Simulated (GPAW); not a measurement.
# KHfO3 (Pm-3m) in GPAW: reference runs

Aim: a first look at KHfO3 with PBEsol, on the cell as given.

Everything below comes from runs of GPAW 26.7.0. Logs are shortened: lines on timing, memory, paths and dates and some standing lists are left out, and cuts for length are marked. The log counts tension as positive stress, the text compression.

## (1) The structure

Symmetry: Pm-3m, No. 221, cubic system. Conventional cell: a = 4.178 Å, b = 4.178 Å, c = 4.178 Å, α = 90.00°, β = 90.00°, γ = 90.00°. Hf (site symmetry m-3m) is surrounded by 6 O at 2.09 Å. K (site symmetry m-3m) is surrounded by 12 O at 2.95 Å. Around O (site symmetry 4/mmm) lie 2 Hf at 2.09 Å.

The cell comes from a database or a generator and needn't be the stable form of this composition.

## (2) Single point, PBEsol

Contents of run.py:

```python
from ase import Atoms
from ase.dft.bandgap import bandgap
from ase.io import write
from ase.units import Bohr, GPa
from gpaw import GPAW, PW, setup_paths
from gpaw.elf import elf_from_dft_calculation

setup_paths.insert(0, '.')

atoms = Atoms(['Hf', 'K', 'O', 'O', 'O'],
              cell=[[4.177954, 0.0, 0.0],
                    [0.0, 4.177954, 0.0],
                    [0.0, 0.0, 4.177954]],
              scaled_positions=[[0.0, 0.0, 0.0],
                                [0.5, 0.5, 0.5],
                                [0.0, 0.0, 0.5],
                                [0.0, 0.5, 0.0],
                                [0.5, 0.0, 0.0]],
              pbc=True)

calc = GPAW(mode=PW(800),
            xc='PBEsol',
            kpts={'size': (7, 7, 7), 'gamma': True},
            occupations={'name': 'fermi-dirac', 'width': 0.05},
            nbands=35,
            convergence={'density': 1e-05, 'energy': 1e-05},
            maxiter=150,
            txt='gpaw.txt')
atoms.calc = calc
energy = atoms.get_potential_energy()
forces = atoms.get_forces()
stress = atoms.get_stress()
calc.write('gs.gpw')
write('result.traj', atoms)
print(f'Energy: {energy:.6f} eV')
print('Forces (eV/A):')
print(forces.round(4))
print('Stress (GPa):', (stress / GPa).round(3))
print('Fermi level:', round(calc.get_fermi_level(), 4), 'eV')
print(f'Gap: {bandgap(calc)[0]:.4f} eV, direct: {bandgap(calc, direct=True)[0]:.4f} eV')

# fields on the real-space grid
write('density.cube', atoms, data=calc.get_pseudo_density() * Bohr**3)
write('potential.cube', atoms, data=calc.get_electrostatic_potential())
write('elf.cube', atoms, data=elf_from_dft_calculation(calc).data)
```

Potentials or basis: PAW data sets generated in the run's folder for this functional, pw.

Started as:

```sh
$ gpaw-setup -f PBEsol Hf K O
$ OMP_NUM_THREADS=1 python run.py
```

gpaw.txt:

```text
__  _  _
 | _ |_)|_||  |
 |__||  | ||/\| - 26.7.0

Input parameters:
  mode=PW(ecut=800.0),
  convergence={'density': 1e-05, 'energy': 1e-05},
  kpts=MonkhorstPack(size=(7, 7, 7), gamma=True),
  maxiter=150,
  nbands=35,
  occupations=Occupations(name='fermi-dirac', width=0.05),
  xc=XC(name='PBEsol')

Diagonalizing LCAO Hamiltonian
Converting LCAO to pw mode
    .---------.
   /|         |
  / |         |
 *  |         |
 |  |  K      |
 |  .---------.
 O /         /
 |/         /
 Hf---O----*

Atoms  # Å, Bohr magnetons
|   | symbol |        x |        y |        z |    initial magnetic moments |
|---|--------|----------|----------|----------|-----------------------------|
| 0 |     Hf | 0.000000 | 0.000000 | 0.000000 | ( 0.0000,  0.0000,  0.0000) |
| 1 |      K | 2.088977 | 2.088977 | 2.088977 | ( 0.0000,  0.0000,  0.0000) |
| 2 |      O | 0.000000 | 0.000000 | 2.088977 | ( 0.0000,  0.0000,  0.0000) |
| 3 |      O | 0.000000 | 2.088977 | 0.000000 | ( 0.0000,  0.0000,  0.0000) |
| 4 |      O | 2.088977 | 0.000000 | 0.000000 | ( 0.0000,  0.0000,  0.0000) |

Unit cell  # Å
| periodic |        x |        y |        z |  lengths |    angles |
|----------|----------|----------|----------|----------|-----------|
|      yes | 4.177954 | 0.000000 | 0.000000 | 4.177954 | 90.000000 |
|      yes | 0.000000 | 4.177954 | 0.000000 | 4.177954 | 90.000000 |
|      yes | 0.000000 | 0.000000 | 4.177954 | 4.177954 | 90.000000 |

Number of symmetries: 48
Symmetry operations  # r_c * U_cc + t_c -> r_c
|    | kind |            matrix            |
|----|------|------------------------------|
|  0 |  E   |  1, 0, 0,  0, 1, 0,  0, 0, 1 |
|  1 |  σ   |  1, 0, 0,  0, 1, 0,  0, 0,-1 |
|  2 |  σ   |  1, 0, 0,  0, 0, 1,  0, 1, 0 |
|  3 |  C4  |  1, 0, 0,  0, 0, 1,  0,-1, 0 |
|  4 |  C4  |  1, 0, 0,  0, 0,-1,  0, 1, 0 |
|  5 |  σ   |  1, 0, 0,  0, 0,-1,  0,-1, 0 |
|  6 |  σ   |  1, 0, 0,  0,-1, 0,  0, 0, 1 |
|  7 |  C2  |  1, 0, 0,  0,-1, 0,  0, 0,-1 |
|  8 |  σ   |  0, 1, 0,  1, 0, 0,  0, 0, 1 |
|  9 |  C2  |  0, 1, 0,  1, 0, 0,  0, 0,-1 |
| 10 |  C3  |  0, 1, 0,  0, 0, 1,  1, 0, 0 |
| 11 |  S6  |  0, 1, 0,  0, 0, 1, -1, 0, 0 |
| 12 |  S6  |  0, 1, 0,  0, 0,-1,  1, 0, 0 |
| 13 |  C3  |  0, 1, 0,  0, 0,-1, -1, 0, 0 |
| 14 |  C4  |  0, 1, 0, -1, 0, 0,  0, 0, 1 |
| 15 |  S4  |  0, 1, 0, -1, 0, 0,  0, 0,-1 |
| 16 |  C3  |  0, 0, 1,  1, 0, 0,  0, 1, 0 |
| 17 |  S6  |  0, 0, 1,  1, 0, 0,  0,-1, 0 |
| 18 |  σ   |  0, 0, 1,  0, 1, 0,  1, 0, 0 |
| 19 |  C4  |  0, 0, 1,  0, 1, 0, -1, 0, 0 |
| 20 |  C2  |  0, 0, 1,  0,-1, 0,  1, 0, 0 |
| 21 |  S4  |  0, 0, 1,  0,-1, 0, -1, 0, 0 |
| 22 |  S6  |  0, 0, 1, -1, 0, 0,  0, 1, 0 |
| 23 |  C3  |  0, 0, 1, -1, 0, 0,  0,-1, 0 |
| 24 |  S6  |  0, 0,-1,  1, 0, 0,  0, 1, 0 |
| 25 |  C3  |  0, 0,-1,  1, 0, 0,  0,-1, 0 |
| 26 |  C4  |  0, 0,-1,  0, 1, 0,  1, 0, 0 |
| 27 |  σ   |  0, 0,-1,  0, 1, 0, -1, 0, 0 |
| 28 |  S4  |  0, 0,-1,  0,-1, 0,  1, 0, 0 |
| 29 |  C2  |  0, 0,-1,  0,-1, 0, -1, 0, 0 |
| 30 |  C3  |  0, 0,-1, -1, 0, 0,  0, 1, 0 |
| 31 |  S6  |  0, 0,-1, -1, 0, 0,  0,-1, 0 |
| 32 |  C4  |  0,-1, 0,  1, 0, 0,  0, 0, 1 |
| 33 |  S4  |  0,-1, 0,  1, 0, 0,  0, 0,-1 |
| 34 |  S6  |  0,-1, 0,  0, 0, 1,  1, 0, 0 |
| 35 |  C3  |  0,-1, 0,  0, 0, 1, -1, 0, 0 |
| 36 |  C3  |  0,-1, 0,  0, 0,-1,  1, 0, 0 |
| 37 |  S6  |  0,-1, 0,  0, 0,-1, -1, 0, 0 |
| 38 |  σ   |  0,-1, 0, -1, 0, 0,  0, 0, 1 |
| 39 |  C2  |  0,-1, 0, -1, 0, 0,  0, 0,-1 |
| 40 |  σ   | -1, 0, 0,  0, 1, 0,  0, 0, 1 |
| 41 |  C2  | -1, 0, 0,  0, 1, 0,  0, 0,-1 |
| 42 |  C2  | -1, 0, 0,  0, 0, 1,  0, 1, 0 |
| 43 |  S4  | -1, 0, 0,  0, 0, 1,  0,-1, 0 |
| 44 |  S4  | -1, 0, 0,  0, 0,-1,  0, 1, 0 |
| 45 |  C2  | -1, 0, 0,  0, 0,-1,  0,-1, 0 |
| 46 |  C2  | -1, 0, 0,  0,-1, 0,  0, 0, 1 |
| 47 |  i   | -1, 0, 0,  0,-1, 0,  0, 0,-1 |

BZ-sampling:
  Number of BZ points: 343
  Number of IBZ points: 20

  Monkhorst-Pack size: [7, 7, 7]
  Monkhorst-Pack shift: [0, 0, 0]

K-points  # in reciprocal-cell coordinates
|     |                                coordinates |     weight |
|-----|--------------------------------------------|------------|
|   0 | (  0.00000000,   0.00000000,   0.00000000) | 0.00291545 |
|   1 | (  0.14285714,   0.00000000,   0.00000000) | 0.01749271 |
|   2 | (  0.14285714,   0.14285714,   0.00000000) | 0.03498542 |
|   3 | (  0.14285714,   0.14285714,   0.14285714) | 0.02332362 |
|   4 | (  0.28571429,   0.00000000,   0.00000000) | 0.01749271 |
|   5 | (  0.28571429,   0.14285714,   0.00000000) | 0.06997085 |
|   6 | (  0.28571429,   0.14285714,   0.14285714) | 0.06997085 |
|   7 | (  0.28571429,   0.28571429,   0.00000000) | 0.03498542 |
|   8 | (  0.28571429,   0.28571429,   0.14285714) | 0.06997085 |
|   9 | (  0.28571429,   0.28571429,   0.28571429) | 0.02332362 |
| ... |                                            |            |
|  19 | (  0.42857143,   0.42857143,   0.42857143) | 0.02332362 |

Plane wave coefficients: 3783
Cutoff: 800.0 eV

Spin-components: 1 (collinear spins)
Bands:           35
Projectors:      26
Spin-degeneracy: 2
Datatype:        complex128

Parallelization:
  kpt:    1
  domain: 1
  band:   1

Density:
  Valence electrons: 39.0
  Components: 1
  Grid points: [28 28 28]
  Charge: 0.0  # |e|

Potential:
  Grid points: [28 28 28]

species:
  Hf:
    name:    Hafnium
    Z:       72.0
    valence: 12
    core:    60
    charge:  0.0  # [|e|]
    compensation charges:
      type: gauss
      rc: 0.41  # [Å]
      lmax: 2
    cutoffs:
      filter: 2.36  # [Å]
      core: 4.02  # [Å]
    projectors
    | kind |    occ | energy [eV] | rcut [Å] |
    |------|--------|-------------|----------|
    |   5s |  2.000 |     -66.855 |    1.397 |
    |   6s |  2.000 |      -5.120 |    1.397 |
    |   5p |  6.000 |     -35.615 |    1.307 |
    |   6p |  0.000 |      -1.375 |    1.307 |
    |   5d |  2.000 |      -2.724 |    1.334 |
    |    d |        |      24.487 |    1.334 |

    Using partial waves for Hf as LCAO basis

  K:
    name:    Potassium
    Z:       19.0
    valence: 9
    core:    10
    charge:  0.0  # [|e|]
    compensation charges:
      type: gauss
      rc: 0.35  # [Å]
      lmax: 2
    cutoffs:
      filter: 1.91  # [Å]
      core: 1.27  # [Å]
    projectors
    | kind |    occ | energy [eV] | rcut [Å] |
    |------|--------|-------------|----------|
    |   3s |  2.000 |     -35.262 |    1.122 |
    |   4s |  1.000 |      -2.301 |    1.122 |
    |   3p |  6.000 |     -18.797 |    1.106 |
    |    p |        |       8.414 |    1.106 |
    |    d |        |       0.000 |    0.937 |

    Using partial waves for K as LCAO basis

  O:
    name:    Oxygen
    Z:       8.0
    valence: 6
    core:    2
    charge:  0.0  # [|e|]
    compensation charges:
      type: gauss
      rc: 0.21  # [Å]
      lmax: 2
    cutoffs:
      filter: 1.17  # [Å]
      core: 0.83  # [Å]
    projectors
    | kind |    occ | energy [eV] | rcut [Å] |
    |------|--------|-------------|----------|
    |   2s |  2.000 |     -23.808 |    0.688 |
    |   2p |  4.000 |      -8.972 |    0.598 |
    |    s |        |       3.404 |    0.688 |
    |    p |        |      18.239 |    0.598 |
    |    d |        |       0.000 |    0.619 |

    Using partial waves for O as LCAO basis

Reference energy: -432224.701686  # eV

eigensolver:
  PPCG
  Converge bands: occupied
  niter=2

density mixing:
  MSR1-Mixer
  Pratt-step length: 0.05
  Maximum mixing coefficient: 0.75
  Old densities: 10
  SVD Regularization: 0.005
  Good broyden scale: 1.0
  Trust region scale: 1.0
  Backstep threshold: 4.0
  History deletion threshold: 6.0
  Fourier metric: weight=20.0, sigma=0.015

occupation numbers:
  Fermi-Dirac:
    width: 0.0500  # eV

poisson solver:
  ecut: 6400.0  # eV

xc functional:
  name: PBEsol with 2 nearest neighbor stencil

convergence criteria:
- Maximum integral of absolute [dens]ity change: 1e-05 electrons / valence electron
- Maximum [total energy] change in last 3 cyles: 1e-05 eV / valence electron
- Maximum integral of absolute [eigenst]ate change: 4e-08 eV^2 / valence electron
maximum number of iterations: 150

SCF iterations
|iter     | |      energy | eigst |  dens |
|---------|-|-------------|-------|-------|
|iter:   1| |  -41.261369 | +0.12 |       |
|iter:   2| |  -40.423311 | -1.75 | -0.97 |
|iter:   3| |  -38.204744 | -1.13 | -1.03 |
|iter:   4| |  -38.191016 | -2.95 | -1.56 |
|iter:   5| |  -38.191206 | -3.26 | -1.81 |
|iter:   6| |  -38.191352c| -4.98 | -2.80 |
|iter:   7| |  -38.191392c| -6.11 | -3.29 |
|iter:   8| |  -38.191398c| -7.39 | -3.95 |
|iter:   9| |  -38.191397c| -7.95c| -4.87 |
|iter:  10| |  -38.191397c| -8.50c| -5.38c|

Converged in 10 steps
Energy contributions relative to reference atoms: (reference = -432224.701686)

Energy contributions:
  Kinetic:          30.449225
  Coulomb:         -35.701356
  Zero:             -0.180459
  External:          0.000000
  Xc:              -32.739098
  Entropy:          -0.039419
  Spinorbit:         0.000000
  ----------------------------
  Free energy:     -38.211107
  Extrapolated:    -38.191397

dipole moment: (-38.676317, -38.676317, -38.676317)  # |e|*Ang

Fermi level: 3.371
Eigenvalues  # (at kpt = [0.000, 0.000, 0.000])
| band index |      eig [eV] | occ [0-2] |
|------------|---------------|-----------|
|          0 |       -56.142 |     2.000 |
|        ... |               |           |
|         12 |         1.792 |     2.000 |
|         13 |         1.792 |     2.000 |
|         14 |         2.843 |     2.000 |
|         15 |         2.843 |     2.000 |
|         16 |         2.843 |     2.000 |
|         17 |         3.303 |     1.591 |
[... 8 lines left out ...]
|         26 |        12.318 |     0.000 |
|         27 |        12.318 |     0.000 |
|        ... |               |           |
|         34 |        20.122 |     0.000 |

No gap
No difference between direct/indirect transitions

Forces  # eV/Ang
|        x |        y |        z |
|----------|----------|----------|
|  0.00000 |  0.00000 |  0.00000 |  # Hf   0
| -0.00000 | -0.00000 | -0.00000 |  # K    1
|  0.00000 |  0.00000 |  0.00000 |  # O    2
| -0.00000 |  0.00000 |  0.00000 |  # O    3
|  0.00000 |  0.00000 |  0.00000 |  # O    4

Stress tensor  # eV/Ang^3
|        x |        y |        z |
|----------|----------|----------|
| 0.019544 | 0.000000 | 0.000000 |
| 0.000000 | 0.019544 | 0.000000 |
| 0.000000 | 0.000000 | 0.019544 |

# Writing to gs.gpw (mode='')
```

Run time: 44 s. Hardware: 1 thread of Arm Neoverse V2, shared host; peak memory 0.23 GiB.

Results:

```yaml
Free_energy: -38.2111 eV
Pressure: -3.1 GPa
Band_gap_on_the_k_mesh: none (metal or under the smearing width)
```

Caveat: an odd number of electrons without spin polarisation forces a metal; a magnetic or distorted state may lie lower. Spin-orbit coupling is left out, which matters for the levels of Hf.
